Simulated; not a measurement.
# MgH2: what changed settings do, part 2 of 2

The task: vary one input for MgH2 at random, run each variation, and where one fails, undo its changes one group at a time.

DFT PBE, scalar-relativistic, plane waves, PAW for the reference; the trials change it, as their inputs show. Earlier steps stand in the parts before.

These settings were drawn at random to show what each does; none of the numbers is a converged property of the crystal.

The input of step 2, to which the differences refer:

```yaml
crystal:
  lattice:
    - [0.0, 2.3810671667, 2.3810671667]
    - [2.3810671667, 0.0, 2.3810671667]
    - [2.3810671667, 2.3810671667, 0.0]
  atoms:
    - { symbol: Mg, position: [0.0, 0.0, 0.0] }
    - { symbol: H, position: [0.75, 0.75, 0.75] }
    - { symbol: H, position: [0.25, 0.25, 0.25] }
basis:
  ecutwfc: 420
kpoints:
  mp_grid: { grid: [8, 8, 8] }
hamiltonian:
  xc: pbe
scf:
  occupations: { method: gaussian, width: 0.1 }
output:
  forces: true
  stress: true
  eigenvalues: true
```

### 9 Trial 5

Edit input.yaml of step 2 so:

```diff
@@ -6,5 +6,5 @@
   atoms:
-    - { symbol: Mg, position: [0.0, 0.0, 0.0] }
-    - { symbol: H, position: [0.75, 0.75, 0.75] }
-    - { symbol: H, position: [0.25, 0.25, 0.25] }
+    - { symbol: Mg, position: [0.058431863, -0.0149986844, -0.0098456172] }
+    - { symbol: H, position: [0.7754564235, 0.7959666004, 0.7348764809] }
+    - { symbol: H, position: [0.2442987199, 0.2412572278, 0.2737920181] }
 basis:
```

The run is started by

```bash
$ dft run input.yaml --threads 1 --pin off --max-ram 1331MiB --backend cpu --events-out ev --progress --plain --runs-dir out
```

The log of the run, cut to the lines that bear on the results:

```text
Warning: RAYON_NUM_THREADS=1 ignored (pool sized by the plan → 1); use --threads N
[...]
Pseudopotentials: kind: paw
Pseudopotential: Mg, paw, valence charge 10, recommended cutoff 420 eV (normal), Mg.paw
Pseudopotential: H, paw, valence charge 1, recommended cutoff 420 eV (normal), H.paw
Functional definition: PBE
[...]
Crystal: 3 atoms, lattice volume = 26.999 Å³
Basis set: ecut = 420 eV, 531 PW (Γ), exchange–correlation on 48×48×48 points (8 copies of the dense FFT grid, shifted against one another)
Bands: 10, of which v1, the nominal top of the filled ones, is band 6 counted from 1 (5 counted from 0)
Symmetry: 1 space group operations
Space group: P1 (ITA 1), of the structure as read, at distance tolerance 3.0e-5 Å
k-points: 260 of 512 (time reversal used)
[...]
SCF iter   1: F=—  HF=-1955.691838 eV  |F-HF|=—  |Δ(HF+E_count)|=         —  Δρ=4.08e-3  dr2=3.98e-3  ethr=1.77e-3  ⟨swp⟩=5.0  Hψ=16761  notcnv=0
[...]
SCF iter   6: F=-1955.690485 eV  HF=-1955.690485 eV  |F-HF|=2.21e-11  |Δ(HF+E_count)|=   3.44e-9  Δρ=1.01e-6  dr2=2.00e-10  ethr=5.74e-11  ⟨swp⟩=2.0  Hψ=8084  notcnv=0
[...]
SCF converged after 6 iterations
Free energy (F): -1955.690485 eV
[...]
E sigma→0 (E₀):  -1955.689706 eV
Entropy (-TS):   -0.001557 eV (-0.519 meV/atom)
Fermi energy:    5.849142 eV
[...]
--- Forces (eV/Å), atoms counted from 1 ---
  atom   1  Mg     0.25994098    -0.12726074    -0.14296007
  atom   2  H     -0.22565827     0.11900315    -0.35287813
  atom   3  H     -0.03428397     0.00825931     0.49583886
[...]
--- Stress (GPa, compression-positive) ---
        0.458321       0.625358      -0.387243
        0.625358       0.539386       0.392328
       -0.387243       0.392328       0.805420
  P = ⅓ Tr σ = 0.6010 GPa (6.010 kbar)
--- Band table (eV; the first three rows and the last of 260) ---
  k-point 0: bands = ["-70.7627", "-37.5197", "-37.5049", "-37.4988", "-4.2630", "6.5977", "14.6686", "15.0139", "15.1503", "17.5069"]
[...]
```

Wall time 10 s (1 thread of an x86-64 CPU, shared host); peak memory 0.38 GiB.

The run converges in 6 SCF iterations on 260 irreducible k-points: energy 24.1 meV per atom above the reference, pressure 0.60 GPa, largest force 0.497 eV/Å, no gap on the mesh.

### 10 Trial 6

Edit input.yaml of step 2 so:

```diff
@@ -10,5 +10,6 @@
 basis:
-  ecutwfc: 420
+  ecutwfc: "23 Ry"
 kpoints:
-  mp_grid: { grid: [8, 8, 8] }
+  mp_grid: { grid: [6, 6, 6], shift: [0.5, 0.5, 0.5] }
+  band_path: { path: [[0, 0, 0], [0.5, 0, 0], [0.5, 0.5, 0.5]], npoints: 4 }
 hamiltonian:
@@ -17,2 +18,4 @@
   occupations: { method: gaussian, width: 0.1 }
+  mixing: { algorithm: msr1, preconditioner: local_kerker }
+  max_iter: 89
 output:
```

The run is started by

```bash
$ dft run input.yaml --threads 1 --pin off --max-ram 1331MiB --backend cpu --events-out ev --progress --plain --runs-dir out
```

The log of the run, cut to the lines that bear on the results:

```text
Warning: basis.ecutwfc = 312.930941828862 eV is below the records' recommended 420 eV, and the density's cutoff is lower with it unless basis.ecutrho_ratio is high enough to keep the records' density cutoff: compare with a run at a higher cutoff
Warning: crystal.symmetry: narrowed to the stabiliser of the k-point mesh — unitary ops 48 → 12; excluded 36 operations that carry a point of the 6×6×6 mesh (shift [0.5, 0.5, 0.5]) off the mesh (the run samples exactly the mesh kpoints.mp_grid names, as under crystal.symmetry.detect: [...]
Warning: RAYON_NUM_THREADS=1 ignored (pool sized by the plan → 1); use --threads N
[...]
Pseudopotentials: kind: paw
Pseudopotential: Mg, paw, valence charge 10, recommended cutoff 420 eV (normal), Mg.paw
Pseudopotential: H, paw, valence charge 1, recommended cutoff 420 eV (normal), H.paw
Functional definition: PBE
[...]
Crystal: 3 atoms, lattice volume = 26.999 Å³
Basis set: ecut = 312.930941828862 eV, 331 PW (Γ), exchange–correlation on 40×40×40 points (8 copies of the dense FFT grid, shifted against one another)
Bands: 10, of which v1, the nominal top of the filled ones, is band 6 counted from 1 (5 counted from 0)
Symmetry: 12 space group operations
k-points: 28 of 216
[...]
SCF iter   1: F=—  HF=-1955.718944 eV  |F-HF|=—  |Δ(HF+E_count)|=         —  Δρ=4.63e-3  dr2=4.73e-3  ethr=1.77e-3  ⟨swp⟩=5.0  Hψ=1717  notcnv=0
[...]
SCF iter   6: F=-1955.718321 eV  HF=-1955.718321 eV  |F-HF|=4.32e-11  |Δ(HF+E_count)|=   1.23e-9  Δρ=1.90e-6  dr2=9.73e-10  ethr=1.08e-10  ⟨swp⟩=2.0  Hψ=898  notcnv=0
[...]
NSCF: frozen V_eff on 9 k-points
SCF converged after 6 iterations
Free energy (F): -1955.718321 eV
[...]
E sigma→0 (E₀):  -1955.716892 eV
Entropy (-TS):   -0.002857 eV (-0.952 meV/atom)
Fermi energy:    5.718579 eV
[...]
--- Forces (eV/Å), atoms counted from 1 ---
  atom   1  Mg    -0.00000000     0.00000000    -0.00000000
  atom   2  H     -0.00035804    -0.00035804    -0.00035804
  atom   3  H      0.00035804     0.00035804     0.00035804
[...]
--- Stress (GPa, compression-positive) ---
       -0.029300       0.055551       0.055551
        0.055551      -0.029300       0.055551
        0.055551       0.055551      -0.029300
  P = ⅓ Tr σ = -0.0293 GPa (-0.293 kbar)
--- Band table (eV; the first three rows and the last of 28) ---
  k-point 0: bands = ["-70.8084", "-37.5559", "-37.5547", "-37.5547", "-4.1165", "6.3307", "14.3613", "14.8316", "14.8316", "17.7498"]
[...]
```

It took 1.7 s on 1 thread of an x86-64 CPU, shared host; peak memory 0.26 GiB.

The run converges in 6 SCF iterations on 28 irreducible k-points: energy 15.0 meV per atom above the reference, pressure -0.03 GPa, no gap on the mesh. It warns that the cutoff lies under the recommended one; that the mesh lowers the symmetry.

### 11 Trial 7

Edit input.yaml of step 2 so:

```diff
@@ -9,6 +9,8 @@
     - { symbol: H, position: [0.25, 0.25, 0.25] }
+  symmetry: { tolerance: 0 }
 basis:
-  ecutwfc: 420
+  ecutwfc: "17 Ry"
 kpoints:
-  mp_grid: { grid: [8, 8, 8] }
+  mp_grid: { kspacing: 1.3 }
+  band_path: { path: [VBM, CBM], npoints: 5 }
 hamiltonian:
@@ -17,2 +19,3 @@
   occupations: { method: gaussian, width: 0.1 }
+  max_iter: 70
 output:
```

The run is started by

```bash
$ dft run input.yaml --threads 1 --pin off --max-ram 1331MiB --backend cpu --events-out ev --progress --plain --runs-dir out
```

The log of the run:

```text
Error: invalid value for `crystal.symmetry.tolerance`: must be finite and in (0, 0.25); got 0
```

It took 0.03 s on 1 thread, shared host; peak memory 0.05 GiB.

The program refuses the input.

### 12 Trial 7, with the symmetry keys set back

Edit input.yaml of step 11 so:

```diff
@@ -9,3 +9,2 @@
     - { symbol: H, position: [0.25, 0.25, 0.25] }
-  symmetry: { tolerance: 0 }
 basis:
```

The run is started by

```bash
$ dft run input.yaml --threads 1 --pin off --max-ram 1331MiB --backend cpu --events-out ev --progress --plain --runs-dir out
```

The log of the run, cut to the lines that bear on the results:

```text
Warning: basis.ecutwfc = 231.296783090898 eV is below the records' recommended 420 eV, and the density's cutoff is lower with it unless basis.ecutrho_ratio is high enough to keep the records' density cutoff: compare with a run at a higher cutoff
Warning: RAYON_NUM_THREADS=1 ignored (pool sized by the plan → 1); use --threads N
[...]
Pseudopotentials: kind: paw
Pseudopotential: Mg, paw, valence charge 10, recommended cutoff 420 eV (normal), Mg.paw
Pseudopotential: H, paw, valence charge 1, recommended cutoff 420 eV (normal), H.paw
Functional definition: PBE
[...]
Crystal: 3 atoms, lattice volume = 26.999 Å³
Basis set: ecut = 231.296783090898 eV, 181 PW (Γ), exchange–correlation on 36×36×36 points (8 copies of the dense FFT grid, shifted against one another)
Bands: 10, of which v1, the nominal top of the filled ones, is band 6 counted from 1 (5 counted from 0)
Symmetry: 48 space group operations
Space group: Fm-3m (ITA 225), of the structure as read, at distance tolerance 3.0e-5 Å
k-points: 3 of 8
[...]
NSCF: frozen V_eff on 16 k-points
NSCF: frozen V_eff on 16 k-points
NSCF: frozen V_eff on 16 k-points
NSCF: frozen V_eff on 6 k-points
NSCF: frozen V_eff on 5 k-points
NSCF: frozen V_eff on 5 k-points
NSCF: frozen V_eff on 5 k-points
NSCF: frozen V_eff on 5 k-points
WARN: the band path's VBM lies 1.143 eV over its CBM: any gap on the run's own k-points comes from their sampling
NSCF: frozen V_eff on 6 k-points
SCF converged after 6 iterations
Free energy (F): -1955.392285 eV
[...]
E sigma→0 (E₀):  -1955.382643 eV
Entropy (-TS):   -0.019283 eV (-6.428 meV/atom)
Fermi energy:    5.221656 eV
[...]
--- Forces (eV/Å), atoms counted from 1 ---
  atom   1  Mg    -0.00000000     0.00000000    -0.00000000
  atom   2  H     -0.00000000     0.00000000     0.00000000
  atom   3  H     -0.00000000     0.00000000     0.00000000
[...]
--- Stress (GPa, compression-positive) ---
       -1.628888       0.000000       0.000000
        0.000000      -1.628888      -0.000000
       -0.000000       0.000000      -1.628888
  P = ⅓ Tr σ = -1.6289 GPa (-16.289 kbar)
--- Band table (eV) ---
  k-point 0: bands = ["-70.9349", "-37.5384", "-37.5384", "-37.5384", "-4.3966", "6.3946", "14.9655", "14.9655", "14.9655", "17.5863"]
[...]
```

It took 1.9 s on 1 thread of an x86-64 CPU, shared host; peak memory 0.26 GiB.

The run converges in 6 SCF iterations on 3 irreducible k-points: energy 126 meV per atom above the reference, pressure -1.63 GPa, no gap on the mesh. It warns that the cutoff lies under the recommended one.

### 13 Summary of the trials

What follows sums up all 2 parts.

```
trial                                                          keys drawn  first outcome           set back  last run, energy against the reference (per atom)  its CPU time
    1                                                       the structure      converged               none                                           39.7 meV          10 s
    2           the structure, the charge, the SCF limits, an unknown key        refused     an unknown key                                                n/a         1.7 s
    3                                                  the density cutoff      converged               none                                           0.00 meV         1.6 s
    4  the k-points, the task, the functional, the grid and accuracy keys        refused     the functional                                          -0.12 meV         2.6 s
    5                                                       the structure      converged               none                                           24.1 meV         9.9 s
    6         the wavefunction cutoff, the k-points, the mixing, the task      converged               none                                           15.0 meV         1.6 s
    7  the wavefunction cutoff, the k-points, the symmetry keys, the task        refused  the symmetry keys                                            126 meV         1.7 s
```

Of the 7 drawn inputs in this table 4 converged at once. Energies (at zero smearing) are compared only where functional, U, dispersion, potentials, charge, fields and number of atoms are the reference's. These settings were drawn at random to show what each does; none of the numbers is a converged property of the crystal.
